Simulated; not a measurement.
# CH₃Cl₃OZr: Born-Oppenheimer dynamics

What does CH₃Cl₃OZr do in its first 30 fs with a Langevin thermostat, with the temperature set to 500 K?

Computed with an electronic-structure code, Gaussian basis. Level: revPBE/def2-SVP with D3(BJ) with three-body dispersion.

**1. The geometry**

An earlier PBE0-D4 in a triple-zeta def2 set relaxation fixed the geometry. Zr takes the def2 core potential; no spin-orbit term is included.

SMILES `C[O][Zr]([Cl])([Cl])[Cl]`, 9 atoms, charge 0, spin multiplicity 1.

Atoms are counted from 1 here; the program's logs count them from 0.

Bond lengths: C1–O2 1.397 Å, C1–H7 1.093 Å, C1–H8 1.093 Å, C1–H9 1.093 Å, O2–Zr3 1.867 Å, Zr3–Cl4 2.342 Å, Zr3–Cl5 2.342 Å, Zr3–Cl6 2.342 Å. Angles: O2–C1–H7 109.8°, O2–C1–H8 109.8°, O2–C1–H9 109.8°, H7–C1–H8 109.2°, H7–C1–H9 109.2°, H8–C1–H9 109.2°, C1–O2–Zr3 179.9°, O2–Zr3–Cl4 108.2°, O2–Zr3–Cl5 108.2°, O2–Zr3–Cl6 108.2°, Cl4–Zr3–Cl5 110.7°, Cl4–Zr3–Cl6 110.7°, Cl5–Zr3–Cl6 110.7°.

**2. Dynamics**

Contents of in.yaml:

```yaml
crystal:
  periodic: [false, false, false]
  atoms:
    - {symbol: C, position_ang: [0.440659, -1.388853, 0.927106]}
    - {symbol: O, position_ang: [0.085333, -0.265007, 0.176653]}
    - {symbol: Zr, position_ang: [-0.392279, 1.236454, -0.825486]}
    - {symbol: Cl, position_ang: [-1.927666, 0.566426, -2.461836]}
    - {symbol: Cl, position_ang: [1.545716, 2.102795, -1.814577]}
    - {symbol: Cl, position_ang: [-1.355535, 2.805887, 0.621671]}
    - {symbol: H, position_ang: [-0.030867, -2.279288, 0.504489]}
    - {symbol: H, position_ang: [1.525840, -1.515424, 0.911471]}
    - {symbol: H, position_ang: [0.108808, -1.262990, 1.960519]}
basis:
  gaussian: {orbitals: def2-SVP}
hamiltonian: {xc: {name: revPBE}, dispersion: d3bjatm}
md: {timestep: 1 fs, n_steps: 30, ensemble: nvt_langevin, temperature: 500, initial_velocities: maxwell_boltzmann, friction: 0.01, seed: 471}
```

Launch:

```console
$ dft run in.yaml --threads 4 --pin off --events-out ev --progress --plain --max-ram 11315MiB
```

The program printed:

```text
Functional definition: revPBE
  name "revPBE"
  cite "Zhang & Yang, Phys. Rev. Lett. 80, 890 (1998) doi:10.1103/PhysRevLett.80.890"
  cite "Perdew, Burke & Ernzerhof, Phys. Rev. Lett. 77, 3865 (1996) doi:10.1103/PhysRevLett.77.3865"
  parameter kappa = 1.245
  parameter beta = 0.06672455060314922
  exchange = pbe_x(kappa = kappa, mu = beta*pi^2/3)
  correlation = pbe_c(beta = beta)
1338 factors; their error is unknown
mean field evaluation 1: about -41961.9205 eV, gradient 5.7e1 eV
mean field evaluation 2: about -41862.0811 eV, gradient 2.1e2 eV
mean field evaluation 4: about -41967.7073 eV, gradient 2.0e1 eV
mean field evaluation 8: about -41968.7879 eV, gradient 1.4e-1 eV
mean field evaluation 16: about -41968.7305 eV, gradient 6.0e-4 eV
mean field -41968.73054895 eV, -1542.3224002467 hartree, gradient 1.9e-5 eV, S^2 0.000000; 0 other end points of the search recorded, 0 dependent functions left out
the calculation of the forces begins
reference -41968.73065346 eV, -1542.3224040873 hartree; 40, 40 occupied and 88, 88 virtual orbitals, 1338 factors
md step     0: t =     0.00 fs  T =   444.4 K  F+E_penalty+E_count = -41969.28908504 eV  E_kin = 0.517040 eV  (29 SCF iters)
these checks for a lower state are left out or cut short: starts, cluster_reference, orbital_swaps, neighbouring_geometries, increment
1338 factors; their error is unknown
mean field -41968.72887516 eV, -1542.3223387360 hartree, gradient 1.3e-5 eV, S^2 0.000000; 0 other end points of the search recorded, 0 dependent functions left out
the calculation of the forces begins
reference -41968.72897975 eV, -1542.3223425795 hartree; 40, 40 occupied and 88, 88 virtual orbitals, 1338 factors
md step     1: t =     1.00 fs  T =   448.0 K  F+E_penalty+E_count = -41969.28756791 eV  E_kin = 0.521232 eV  (30 SCF iters, 3 dispersion substeps)
these checks for a lower state are left out or cut short: starts, cluster_reference, orbital_swaps, neighbouring_geometries, increment
1338 factors; their error is unknown
mean field evaluation 32: about -41968.6995 eV, gradient 1.5e-5 eV
mean field -41968.69946372 eV, -1542.3212578855 hartree, gradient 1.5e-5 eV, S^2 0.000000; 0 other end points of the search recorded, 0 dependent functions left out
the calculation of the forces begins
reference -41968.69956837 eV, -1542.3212617315 hartree; 40, 40 occupied and 88, 88 virtual orbitals, 1338 factors
md step     2: t =     2.00 fs  T =   434.9 K  F+E_penalty+E_count = -41969.25813602 eV  E_kin = 0.505916 eV  (30 SCF iters, 3 dispersion substeps)
[... from here on, the SCF cycles and remarks between the steps are left out ...]
md step     3: t =     3.00 fs  T =   418.8 K  F+E_penalty+E_count = -41969.21533211 eV  E_kin = 0.487242 eV  (30 SCF iters, 3 dispersion substeps)
md step     4: t =     4.00 fs  T =   430.9 K  F+E_penalty+E_count = -41969.17946354 eV  E_kin = 0.501316 eV  (32 SCF iters, 3 dispersion substeps)
md step     5: t =     5.00 fs  T =   433.4 K  F+E_penalty+E_count = -41969.16120960 eV  E_kin = 0.504136 eV  (30 SCF iters, 3 dispersion substeps)
md step     6: t =     6.00 fs  T =   431.3 K  F+E_penalty+E_count = -41969.15431085 eV  E_kin = 0.501767 eV  (30 SCF iters, 3 dispersion substeps)
md step     7: t =     7.00 fs  T =   408.6 K  F+E_penalty+E_count = -41969.14732979 eV  E_kin = 0.475316 eV  (31 SCF iters, 3 dispersion substeps)
md step     8: t =     8.00 fs  T =   444.7 K  F+E_penalty+E_count = -41969.14224388 eV  E_kin = 0.517325 eV  (31 SCF iters, 3 dispersion substeps)
md step     9: t =     9.00 fs  T =   456.9 K  F+E_penalty+E_count = -41969.14555765 eV  E_kin = 0.531525 eV  (30 SCF iters, 3 dispersion substeps)
md step    10: t =    10.00 fs  T =   478.6 K  F+E_penalty+E_count = -41969.15298935 eV  E_kin = 0.556802 eV  (30 SCF iters, 3 dispersion substeps)
md step    11: t =    11.00 fs  T =   462.2 K  F+E_penalty+E_count = -41969.16445834 eV  E_kin = 0.537679 eV  (30 SCF iters, 3 dispersion substeps)
md step    12: t =    12.00 fs  T =   481.5 K  F+E_penalty+E_count = -41969.16630079 eV  E_kin = 0.560196 eV  (30 SCF iters, 3 dispersion substeps)
md step    13: t =    13.00 fs  T =   431.8 K  F+E_penalty+E_count = -41969.14443636 eV  E_kin = 0.502286 eV  (32 SCF iters, 3 dispersion substeps)
md step    14: t =    14.00 fs  T =   369.3 K  F+E_penalty+E_count = -41969.11065121 eV  E_kin = 0.429647 eV  (32 SCF iters, 3 dispersion substeps)
md step    15: t =    15.00 fs  T =   389.4 K  F+E_penalty+E_count = -41969.09992974 eV  E_kin = 0.453023 eV  (31 SCF iters, 3 dispersion substeps)
md step    16: t =    16.00 fs  T =   410.6 K  F+E_penalty+E_count = -41969.13042552 eV  E_kin = 0.477672 eV  (31 SCF iters, 3 dispersion substeps)
md step    17: t =    17.00 fs  T =   443.9 K  F+E_penalty+E_count = -41969.17299307 eV  E_kin = 0.516420 eV  (31 SCF iters, 3 dispersion substeps)
md step    18: t =    18.00 fs  T =   403.2 K  F+E_penalty+E_count = -41969.18651426 eV  E_kin = 0.469050 eV  (30 SCF iters, 3 dispersion substeps)
md step    19: t =    19.00 fs  T =   373.1 K  F+E_penalty+E_count = -41969.16861946 eV  E_kin = 0.434080 eV  (32 SCF iters, 3 dispersion substeps)
md step    20: t =    20.00 fs  T =   350.3 K  F+E_penalty+E_count = -41969.15280493 eV  E_kin = 0.407553 eV  (31 SCF iters, 3 dispersion substeps)
md step    21: t =    21.00 fs  T =   348.5 K  F+E_penalty+E_count = -41969.16188660 eV  E_kin = 0.405456 eV  (32 SCF iters, 3 dispersion substeps)
md step    22: t =    22.00 fs  T =   346.2 K  F+E_penalty+E_count = -41969.17472105 eV  E_kin = 0.402766 eV  (31 SCF iters, 3 dispersion substeps)
md step    23: t =    23.00 fs  T =   362.1 K  F+E_penalty+E_count = -41969.16430748 eV  E_kin = 0.421278 eV  (31 SCF iters, 3 dispersion substeps)
md step    24: t =    24.00 fs  T =   344.1 K  F+E_penalty+E_count = -41969.13986521 eV  E_kin = 0.400335 eV  (32 SCF iters, 3 dispersion substeps)
md step    25: t =    25.00 fs  T =   338.3 K  F+E_penalty+E_count = -41969.12170639 eV  E_kin = 0.393521 eV  (32 SCF iters, 3 dispersion substeps)
md step    26: t =    26.00 fs  T =   329.9 K  F+E_penalty+E_count = -41969.11881166 eV  E_kin = 0.383795 eV  (31 SCF iters, 3 dispersion substeps)
md step    27: t =    27.00 fs  T =   325.9 K  F+E_penalty+E_count = -41969.12998899 eV  E_kin = 0.379095 eV  (32 SCF iters, 3 dispersion substeps)
md step    28: t =    28.00 fs  T =   328.1 K  F+E_penalty+E_count = -41969.14318300 eV  E_kin = 0.381673 eV  (32 SCF iters, 3 dispersion substeps)
md step    29: t =    29.00 fs  T =   308.8 K  F+E_penalty+E_count = -41969.14045774 eV  E_kin = 0.359203 eV  (31 SCF iters, 3 dispersion substeps)
these checks for a lower state are left out or cut short: starts, cluster_reference, orbital_swaps, neighbouring_geometries, increment
1338 factors; their error is unknown
mean field -41968.56694664 eV, -1542.3163879726 hartree, gradient 1.6e-5 eV, S^2 0.000000; 0 other end points of the search recorded, 0 dependent functions left out
the calculation of the forces begins
reference -41968.56705103 eV, -1542.3163918089 hartree; 40, 40 occupied and 88, 88 virtual orbitals, 1338 factors
1338 factors; their error is unknown
mean field evaluation 256: about -41967.3182 eV, gradient 2.2e1 eV
mean field -41968.56694664 eV, -1542.3163879726 hartree, gradient 1.6e-5 eV, S^2 0.000000; 1 other end points of the search recorded, 0 dependent functions left out
the calculation of the forces begins
reference -41968.56705103 eV, -1542.3163918089 hartree; 40, 40 occupied and 88, 88 virtual orbitals, 1338 factors
md step    30: t =    30.00 fs  T =   318.9 K  F+E_penalty+E_count = -41969.11554384 eV  E_kin = 0.370949 eV  (31 SCF iters, 3 dispersion substeps)
Total energy: -41969.11564823 eV, -1542.3365523840 hartree
Atom 0 at    -0.030074    -1.450561     0.931780 Å, force    -0.767158     0.691252     0.591486 eV/Å
Atom 1 at     0.243133    -0.288414     0.188970 Å, force    -1.206837     1.331461    -1.198426 eV/Å
Atom 2 at    -0.395147     1.255077    -0.840192 Å, force     1.309597    -0.482609     0.741723 eV/Å
Atom 3 at    -1.917416     0.532662    -2.474729 Å, force    -0.146415    -0.046751    -0.055504 eV/Å
Atom 4 at     1.587094     2.163943    -1.861590 Å, force    -0.573341    -0.194954     0.226917 eV/Å
Atom 5 at    -1.338470     2.845095     0.672586 Å, force     0.073992    -0.283938    -0.249600 eV/Å
Atom 6 at    -0.695933    -2.194699     0.433474 Å, force     0.108271     0.258544    -0.185506 eV/Å
Atom 7 at     0.935213    -1.869111     1.120497 Å, force     1.117497    -1.070133     0.444706 eV/Å
Atom 8 at    -0.487184    -1.161389     1.918592 Å, force     0.084393    -0.202871    -0.315796 eV/Å
Dipole moment:    -0.083195    -0.548403     0.314992 e Å
```

Run time: 70 s. Hardware: 4 threads of Arm Neoverse V1, shared host.

**3. The trajectory**

Every 2 steps, with energies from the start:

```
time (fs)  T (K)  potential (meV)  O2–Zr3 (Å)
      0.0    444              0.0       1.867
      2.0    435             30.9       1.856
      4.0    431            109.6       1.847
      6.0    431            134.8       1.836
      8.0    445            146.8       1.826
     10.0    479            136.1       1.820
     12.0    482            122.8       1.820
     14.0    369            178.4       1.827
     16.0    411            158.7       1.838
     18.0    403            102.6       1.858
     20.0    350            136.3       1.883
     22.0    346            114.4       1.908
     24.0    344            149.2       1.929
     26.0    330            170.3       1.948
     28.0    328            145.9       1.960
     30.0    319            173.5       1.962
```

Positions (Å) and forces (eV/Å) at 30.0 fs:

```xyz
9

C    -0.030   -1.451    0.932   -0.767    0.691    0.591
O     0.243   -0.288    0.189   -1.207    1.331   -1.198
Zr   -0.395    1.255   -0.840    1.310   -0.483    0.742
Cl   -1.917    0.533   -2.475   -0.146   -0.047   -0.056
Cl    1.587    2.164   -1.862   -0.573   -0.195    0.227
Cl   -1.338    2.845    0.673    0.074   -0.284   -0.250
H    -0.696   -2.195    0.433    0.108    0.259   -0.186
H     0.935   -1.869    1.120    1.117   -1.070    0.445
H    -0.487   -1.161    1.919    0.084   -0.203   -0.316
```

**4. Results**

| quantity | value |
| --- | --- |
| length | 30 steps of 1.0 fs |
| temperature, first and last frame | 444, 319 K |
| temperature, second half | mean 358 K, from 309 to 444 K |
| swing of the potential | 189 meV |
| range of O2–Zr3 | 1.819 to 1.962 Å |

What this shows: The temperature starts at 444 K and ranges from 309 to 482 K; in so small a system it swings widely. The first value differs from the one set because the log counts other degrees of freedom than the draw of velocities did. O2–Zr3 swings most, by 0.14 Å; no bond breaks. A run of 30 fs gives no averages.
